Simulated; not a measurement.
# CHGeO (doublet): correlated methods under varied settings

What do other methods and options give for CHGeO (doublet) at this geometry, and how long do they take?

The runs use an electronic-structure code, Gaussian basis; the settings change from run to run.

22 further runs of the same task are left out: 11 that didn't finish, 11 set aside as unsound or not needed.

### Step 1. The geometry

The geometry is a PBE0/def2-TZVP stationary point (not a proven minimum) of the parent state, kept for this charge and spin. No spin-orbit coupling is included. The filled d shell of Ge may be among the frozen orbitals whatever the setting's name suggests; the logs give the count.

4 atoms, charge 0, spin multiplicity 2.

Atoms are counted from 1 here; the program's logs count them from 0.

Bond lengths: C1–Ge2 1.966 Å, Ge2–O3 1.786 Å, O3–H4 0.962 Å. Angles: C1–Ge2–O3 99.3°, Ge2–O3–H4 113.3°.

As a file:

```xyz
4
charge 0, multiplicity 2
C     0.0000   -1.0331    1.4931
Ge    0.0000    0.3348    0.0815
O     0.0000   -0.7291   -1.3534
H     0.0000   -0.2451   -2.1852
```

### Step 2. CCSD(T) on UHF/cc-pVDZ

File in.yaml:

```yaml
crystal:
  periodic: [false, false, false]
  atoms:
    - {symbol: C, position_ang: [0.000000, -1.033092, 1.493061]}
    - {symbol: Ge, position_ang: [0.000000, 0.334803, 0.081537]}
    - {symbol: O, position_ang: [0.000000, -0.729085, -1.353363]}
    - {symbol: H, position_ang: [0.000000, -0.245076, -2.185226]}
basis:
  gaussian: {orbitals: cc-pVDZ}
magnetization: {spin_polarized: true, initial_magnetization: 1}
correlation: {method: ccsd_t, electrons: outside_noble_gas, diis_vectors: 12}
```

On the command line:

```
dft run in.yaml --threads 1 --pin off --events-out ev --progress --plain --max-ram 2393MiB
```

Standard output, shortened:

```text
Functional definition: HF
  name "HF"
  cite "Fock, Z. Phys. 61, 126 (1930) doi:10.1007/BF01340294"
  parent pbe
[...]
633 factors; integrals over basis functions are off by at most 1.4e-3 eV
[...]
mean field -59552.18559642 eV, -2188.5024547474 hartree, gradient 1.9e-6 eV, S^2 1.677362; 29 other end points of the search recorded, 0 dependent functions left out
determinant -59552.18559642 eV, -2188.5024547474 hartree, with singles and doubles -59561.96270132 eV, -2188.8617567251 hartree
determinant -59552.17735002 eV, -2188.5021516978 hartree, with singles and doubles -59561.99561987 eV, -2188.8629664595 hartree
determinant -59552.07156515 eV, -2188.4982641755 hartree, with singles and doubles -59561.91951887 eV, -2188.8601697994 hartree
[...]
determinant -59551.70799555 eV, -2188.4849032389 hartree, with singles and doubles -59561.73643152 eV, -2188.8534414635 hartree
16 core orbitals not correlated: weight in the atoms' cores, before any rotation towards them, 0.994 or more for the frozen orbitals, at most 0.007 for the correlated occupied ones
reference -59552.17735002 eV, -2188.5021516978 hartree; 8, 7 occupied and 36, 37 virtual orbitals, 633 factors
second order -8.80195837 eV of doubles, -0.00000000 eV of singles
cycle   1  -9.84238486 eV  change    1.8e-6 eV  update   4.2e-6
perturbative correction -0.34891227 eV, -0.0128222894 hartree
WARN: the results are in doubt because among natural orbitals the method converges to other amplitudes
Total energy: -59562.36864715 eV, -2188.8766749592 hartree
In doubt: among natural orbitals the method converges to other amplitudes
```

Wall time 2.4 min (1 thread of Arm Neoverse N1, shared host).

From the report: ⟨S²⟩ of the determinant 1.586 (pure doublet: 0.75); correlation -10.1913 eV; T1 0.029; largest double amplitude 0.07. The determinant is far from a pure spin state, so its energy mixes those of several spin states (harmless only where they are near-degenerate, as at dissociation). The program marks this result as in doubt; its last lines say why.

### Step 3. CCSD on UHF/cc-pVDZ

in.yaml, as its differences from that of step 2:

```diff
@@ -10,2 +10,3 @@
 magnetization: {spin_polarized: true, initial_magnetization: 1}
-correlation: {method: ccsd_t, electrons: outside_noble_gas, diis_vectors: 12}
+correlation: {method: ccsd, electrons: outside_noble_gas, diis_vectors: 4}
+output: {forces: true}
```

The command is unchanged.

Standard output:

```text
Functional definition: HF
  name "HF"
  cite "Fock, Z. Phys. 61, 126 (1930) doi:10.1007/BF01340294"
  parent pbe
  exchange = exact_x
  correlation = 0
633 factors; integrals over basis functions are off by at most 1.4e-3 eV
mean field evaluation 1: about -59547.7530 eV, gradient 2.4e1 eV
mean field evaluation 2: about -59547.7918 eV, gradient 2.4e1 eV
mean field evaluation 4: about -59550.5756 eV, gradient 2.7e0 eV
mean field evaluation 8: about -59550.9122 eV, gradient 5.8e-1 eV
mean field evaluation 16: about -59550.9856 eV, gradient 9.8e-3 eV
mean field evaluation 32: about -59550.9856 eV, gradient 1.1e-2 eV
mean field evaluation 64: about -59552.1850 eV, gradient 1.1e-1 eV
mean field evaluation 96: about -59550.8050 eV, gradient 3.7e-1 eV
mean field evaluation 128: about -59550.9845 eV, gradient 5.5e-2 eV
mean field evaluation 160: about -59551.0351 eV, gradient 6.0e-1 eV
mean field evaluation 192: about -59539.9063 eV, gradient 1.6e1 eV
mean field evaluation 224: about -59551.7608 eV, gradient 1.4e-5 eV
mean field evaluation 256: about -59551.7604 eV, gradient 7.6e-2 eV
mean field evaluation 288: about -59552.1823 eV, gradient 3.3e-1 eV
mean field evaluation 320: about -59552.1850 eV, gradient 9.0e-2 eV
mean field evaluation 352: about -59547.8771 eV, gradient 2.5e1 eV
mean field evaluation 384: about -59548.9800 eV, gradient 1.0e1 eV
mean field evaluation 416: about -59551.7705 eV, gradient 2.4e-1 eV
mean field evaluation 448: about -59552.0110 eV, gradient 2.6e-1 eV
mean field evaluation 480: about -59552.0303 eV, gradient 1.2e-1 eV
mean field evaluation 512: about -59552.0648 eV, gradient 5.7e-2 eV
mean field evaluation 544: about -59551.9959 eV, gradient 2.5e-2 eV
mean field evaluation 576: about -59551.1218 eV, gradient 9.7e-2 eV
mean field evaluation 608: about -59551.7146 eV, gradient 2.2e0 eV
mean field evaluation 640: about -59551.7799 eV, gradient 6.7e-1 eV
mean field evaluation 672: about -59547.9815 eV, gradient 7.2e0 eV
mean field evaluation 704: about -59550.9284 eV, gradient 1.3e0 eV
mean field evaluation 736: about -59547.8632 eV, gradient 1.3e1 eV
mean field evaluation 768: about -59548.0268 eV, gradient 7.3e0 eV
mean field evaluation 800: about -59550.2498 eV, gradient 3.6e0 eV
mean field evaluation 832: about -59547.8771 eV, gradient 2.5e1 eV
mean field evaluation 864: about -59550.1131 eV, gradient 1.9e1 eV
mean field evaluation 896: about -59552.0674 eV, gradient 1.6e-1 eV
mean field evaluation 928: about -59551.1211 eV, gradient 5.0e-4 eV
mean field evaluation 960: about -59550.3239 eV, gradient 1.8e0 eV
mean field evaluation 992: about -59549.2103 eV, gradient 2.7e-2 eV
mean field evaluation 1024: about -59547.7006 eV, gradient 1.4e-1 eV
mean field evaluation 1056: about -59548.0546 eV, gradient 3.5e-1 eV
mean field evaluation 1088: about -59552.0041 eV, gradient 1.1e0 eV
mean field evaluation 1120: about -59551.6457 eV, gradient 6.0e-2 eV
mean field evaluation 1152: about -59551.8318 eV, gradient 9.0e-1 eV
mean field evaluation 1184: about -59551.3284 eV, gradient 1.7e-4 eV
mean field evaluation 1216: about -59546.4705 eV, gradient 1.0e1 eV
mean field evaluation 1248: about -59552.1772 eV, gradient 5.7e-2 eV
mean field evaluation 1280: about -59549.7205 eV, gradient 3.9e0 eV
mean field evaluation 1312: about -59549.2103 eV, gradient 6.6e-4 eV
mean field evaluation 1344: about -59551.7608 eV, gradient 8.9e-3 eV
mean field evaluation 1376: about -59551.8240 eV, gradient 6.2e-1 eV
mean field evaluation 1408: about -59551.1211 eV, gradient 6.1e-4 eV
mean field evaluation 1440: about -59551.1136 eV, gradient 3.1e-1 eV
mean field evaluation 1472: about -59551.9754 eV, gradient 5.5e-1 eV
mean field evaluation 1504: about -59550.9856 eV, gradient 2.4e-2 eV
mean field evaluation 1536: about -59550.9853 eV, gradient 3.9e-2 eV
mean field evaluation 1568: about -59550.9310 eV, gradient 5.3e-1 eV
mean field evaluation 1600: about -59550.8865 eV, gradient 6.0e-2 eV
mean field evaluation 1632: about -59552.0076 eV, gradient 6.0e-1 eV
mean field evaluation 1664: about -59552.0714 eV, gradient 4.5e-2 eV
mean field evaluation 1696: about -59548.9525 eV, gradient 7.0e0 eV
mean field evaluation 1728: about -59550.7671 eV, gradient 1.8e0 eV
mean field evaluation 1760: about -59551.7080 eV, gradient 3.0e-4 eV
mean field -59552.18559642 eV, -2188.5024547474 hartree, gradient 1.9e-6 eV, S^2 1.677362; 29 other end points of the search recorded, 0 dependent functions left out
determinant -59552.18559642 eV, -2188.5024547474 hartree, with singles and doubles -59561.96270132 eV, -2188.8617567251 hartree
determinant -59552.17735002 eV, -2188.5021516978 hartree, with singles and doubles -59561.99561987 eV, -2188.8629664595 hartree
determinant -59552.07156515 eV, -2188.4982641755 hartree, with singles and doubles -59561.91951887 eV, -2188.8601697994 hartree
determinant -59551.99594043 eV, -2188.4954850183 hartree, with singles and doubles -59561.72549639 eV, -2188.8530396046 hartree
determinant -59551.77133024 eV, -2188.4872307458 hartree, with singles and doubles -59561.73113322 eV, -2188.8532467545 hartree
determinant -59551.76077862 eV, -2188.4868429809 hartree, with singles and doubles -59561.67115172 eV, -2188.8510424751 hartree
determinant -59551.70799555 eV, -2188.4849032389 hartree, with singles and doubles -59561.60788512 eV, -2188.8487174701 hartree
determinant -59551.32842574 eV, -2188.4709543058 hartree, with singles and doubles -59560.90862183 eV, -2188.8230200185 hartree
determinant -59551.12347429 eV, -2188.4634224788 hartree, with singles and doubles -59561.21920658 eV, -2188.8344337974 hartree
determinant -59551.12106968 eV, -2188.4633341112 hartree, with singles and doubles -59561.23706716 eV, -2188.8350901615 hartree
determinant -59550.98565233 eV, -2188.4583576152 hartree, with singles and doubles -59561.43245876 eV, -2188.8422706704 hartree
determinant -59550.93241819 eV, -2188.4564012969 hartree, with singles and doubles -59561.32961967 eV, -2188.8384914035 hartree
determinant -59550.88707070 eV, -2188.4547348072 hartree, with singles and doubles -59561.16938253 eV, -2188.8326027974 hartree
determinant -59550.87681418 eV, -2188.4543578870 hartree, with singles and doubles -59561.29456361 eV, -2188.8372031172 hartree
determinant -59549.21034371 eV, -2188.3931162270 hartree, with singles and doubles -59558.95357181 eV, -2188.7511732552 hartree
determinant -59552.18559642 eV, -2188.5024547474 hartree, with singles and doubles -59561.99313860 eV, -2188.8628752746 hartree
determinant -59552.17735002 eV, -2188.5021516978 hartree, with singles and doubles -59562.01973666 eV, -2188.8638527354 hartree
determinant -59552.07156515 eV, -2188.4982641755 hartree, with singles and doubles -59561.96073468 eV, -2188.8616844525 hartree
determinant -59551.99594043 eV, -2188.4954850183 hartree, with singles and doubles -59561.81542092 eV, -2188.8563442704 hartree
determinant -59551.77133024 eV, -2188.4872307458 hartree, with singles and doubles -59561.80396756 eV, -2188.8559233671 hartree
determinant -59551.76077862 eV, -2188.4868429809 hartree, with singles and doubles -59561.76019926 eV, -2188.8543149116 hartree
determinant -59551.70799555 eV, -2188.4849032389 hartree, with singles and doubles -59561.73643152 eV, -2188.8534414635 hartree
16 core orbitals not correlated: weight in the atoms' cores, before any rotation towards them, 0.994 or more for the frozen orbitals, at most 0.007 for the correlated occupied ones
reference -59552.17735002 eV, -2188.5021516978 hartree; 8, 7 occupied and 36, 37 virtual orbitals, 633 factors
second order -8.80195837 eV of doubles, -0.00000000 eV of singles
cycle   1  -9.84238491 eV  change    1.7e-6 eV  update   4.2e-6
cycle   2  -9.84238543 eV  change   -5.3e-7 eV  update   3.6e-6
cycle   3  -9.84238320 eV  change    2.2e-6 eV  update   3.0e-6
cycle   4  -9.84238140 eV  change    1.8e-6 eV  update   1.7e-6
WARN: the results are in doubt because among natural orbitals the method converges to other amplitudes
the calculation of the forces begins
Total energy: -59562.01973143 eV, -2188.8638525429 hartree
Atom 0 at     0.000000    -1.033092     1.493061 Å, force     0.000000    -0.266514     0.365007 eV/Å
Atom 1 at     0.000000     0.334803     0.081537 Å, force     0.000000     0.529384     0.030261 eV/Å
Atom 2 at     0.000000    -0.729085    -1.353363 Å, force     0.000000    -0.460296    -0.220763 eV/Å
Atom 3 at     0.000000    -0.245076    -2.185226 Å, force    -0.000000     0.197426    -0.174505 eV/Å
Dipole moment:     0.000000     0.447225    -0.415287 e Å
In doubt: among natural orbitals the method converges to other amplitudes
```

Run time: 2.5 min. Hardware: 1 thread of Arm Neoverse N1, shared host.

From the report: ⟨S²⟩ of the determinant 1.586 (pure doublet: 0.75); correlation -9.8424 eV; T1 0.029; largest double amplitude 0.07. The determinant is far from a pure spin state, so its energy mixes those of several spin states (harmless only where they are near-degenerate, as at dissociation). Mind the lines of doubt at the end of the log.

### Step 4. MP2 on UHF/STO-3G

in.yaml, as its differences from that of step 3:

```diff
@@ -8,5 +8,7 @@
 basis:
-  gaussian: {orbitals: cc-pVDZ}
+  gaussian: {orbitals: STO-3G}
 magnetization: {spin_polarized: true, initial_magnetization: 1}
-correlation: {method: ccsd, electrons: outside_noble_gas, diis_vectors: 4}
+hamiltonian: {pseudopotentials: {relativity: scalar}}
+correlation: {method: mp2, electrons: outside_noble_gas}
+accuracy: high
 output: {forces: true}
```

Same command.

Standard output, shortened:

```text
Functional definition: HF
  name "HF"
  cite "Fock, Z. Phys. 61, 126 (1930) doi:10.1007/BF01340294"
  parent pbe
[...]
452 factors; integrals over basis functions are off by at most 5.5e-9 eV
[...]
mean field -59327.13424401 eV, -2180.2319700913 hartree, gradient 1.7e-8 eV, S^2 1.623584; 18 other end points of the search recorded, 0 dependent functions left out
[...]
WARN: the results are in doubt because the forces break the atoms' symmetry
[...]
Total energy: -59329.34355920 eV, -2180.3131609270 hartree
Relativity: scalar
Atom 0 at     0.000000    -1.033092     1.493061 Å, force     0.045906     0.301516    -0.789077 eV/Å
Atom 1 at     0.000000     0.334803     0.081537 Å, force    -0.032691    -1.187855    -1.644037 eV/Å
Atom 2 at     0.000000    -0.729085    -1.353363 Å, force    -0.113906    -1.216689     4.677813 eV/Å
Atom 3 at     0.000000    -0.245076    -2.185226 Å, force     0.100690     2.103028    -2.244699 eV/Å
Dipole moment:    -0.016221     0.187359    -0.353058 e Å
In doubt: the forces break the atoms' symmetry
```

Run time: 5.5 s. Hardware: 1 thread of Arm Neoverse N1, shared host.

From the report: ⟨S²⟩ of the determinant 1.624 (pure doublet: 0.75). The determinant is far from a pure spin state, so its energy mixes those of several spin states (harmless only where they are near-degenerate, as at dissociation). Mind the lines of doubt at the end of the log.

### Step 5. BCCD/STO-3G

in.yaml, as its differences from that of step 4:

```diff
@@ -10,5 +10,3 @@
 magnetization: {spin_polarized: true, initial_magnetization: 1}
-hamiltonian: {pseudopotentials: {relativity: scalar}}
-correlation: {method: mp2, electrons: outside_noble_gas}
-accuracy: high
-output: {forces: true}
+hamiltonian: {xc: {name: PBE0}}
+correlation: {method: bccd, electrons: all}
```

Launched as before.

Standard output, shortened:

```text
Functional definition: PBE0
  name "PBE0"
  cite "Adamo & Barone, J. Chem. Phys. 110, 6158 (1999) doi:10.1063/1.478522"
  cite "Perdew, Burke & Ernzerhof, Phys. Rev. Lett. 77, 3865 (1996) doi:10.1103/PhysRevLett.77.3865"
  parent pbe
[...]
328 factors; integrals over basis functions are off by at most 4.2e-5 eV
[...]
mean field -58909.49192976 eV, -2164.8838981308 hartree, gradient 1.2e-6 eV, S^2 1.307986; 14 other end points of the search recorded, 0 dependent functions left out
reference -58866.74586459 eV, -2163.3130092102 hartree; 24, 23 occupied and 5, 6 virtual orbitals, 328 factors
second order -3.75234112 eV of doubles, -1.01775444 eV of singles
cycle   1  -4.35458730 eV  change    3.7e-1 eV  update   1.6e-1
[...]
cycle  34  -5.21352957 eV  change    1.6e-5 eV  update   7.7e-6
WARN: the results are in doubt because among natural orbitals full CI differs from the method by +0.767 eV
Total energy: -58871.95939416 eV, -2163.5046028882 hartree
In doubt: among natural orbitals full CI differs from the method by +0.767 eV
```

Wall time 23 s (1 thread of Arm Neoverse N1, shared host).

From the report: ⟨S²⟩ of the determinant 1.308 (pure doublet: 0.75); correlation -5.2135 eV; largest double amplitude 0.27. The determinant is far from a pure spin state, so its energy mixes those of several spin states (harmless only where they are near-degenerate, as at dissociation). Mind the lines of doubt at the end of the log.

### Step 6. HF/6-31G*

in.yaml, as its differences from that of step 5:

```diff
@@ -8,5 +8,6 @@
 basis:
-  gaussian: {orbitals: STO-3G}
+  gaussian: {orbitals: "6-31G*"}
 magnetization: {spin_polarized: true, initial_magnetization: 1}
-hamiltonian: {xc: {name: PBE0}}
-correlation: {method: bccd, electrons: all}
+hamiltonian: {xc: hf}
+scf: {lower_state_search: light}
+output: {orbitals: {seedname: orbitals}}
```

The command is unchanged.

Standard output, shortened:

```text
Functional definition: HF
  name "HF"
  cite "Fock, Z. Phys. 61, 126 (1930) doi:10.1007/BF01340294"
  parent pbe
[...]
609 factors; integrals over basis functions are off by at most 5.6e-4 eV
[...]
mean field -59544.81797106 eV, -2188.2316995093 hartree, gradient 5.8e-6 eV, S^2 1.677938; 10 other end points of the search recorded, 0 dependent functions left out
reference -59544.81797106 eV, -2188.2316995093 hartree; 24, 23 occupied and 43, 44 virtual orbitals, 609 factors
Total energy: -59544.81797106 eV, -2188.2316995093 hartree
```

Wall time 21 s (1 thread of Arm Neoverse N1, shared host).

From the report: ⟨S²⟩ of the determinant 1.678 (pure doublet: 0.75). The determinant is far from a pure spin state, so its energy mixes those of several spin states (harmless only where they are near-degenerate, as at dissociation).

(Part 1 of 3 ends here.)
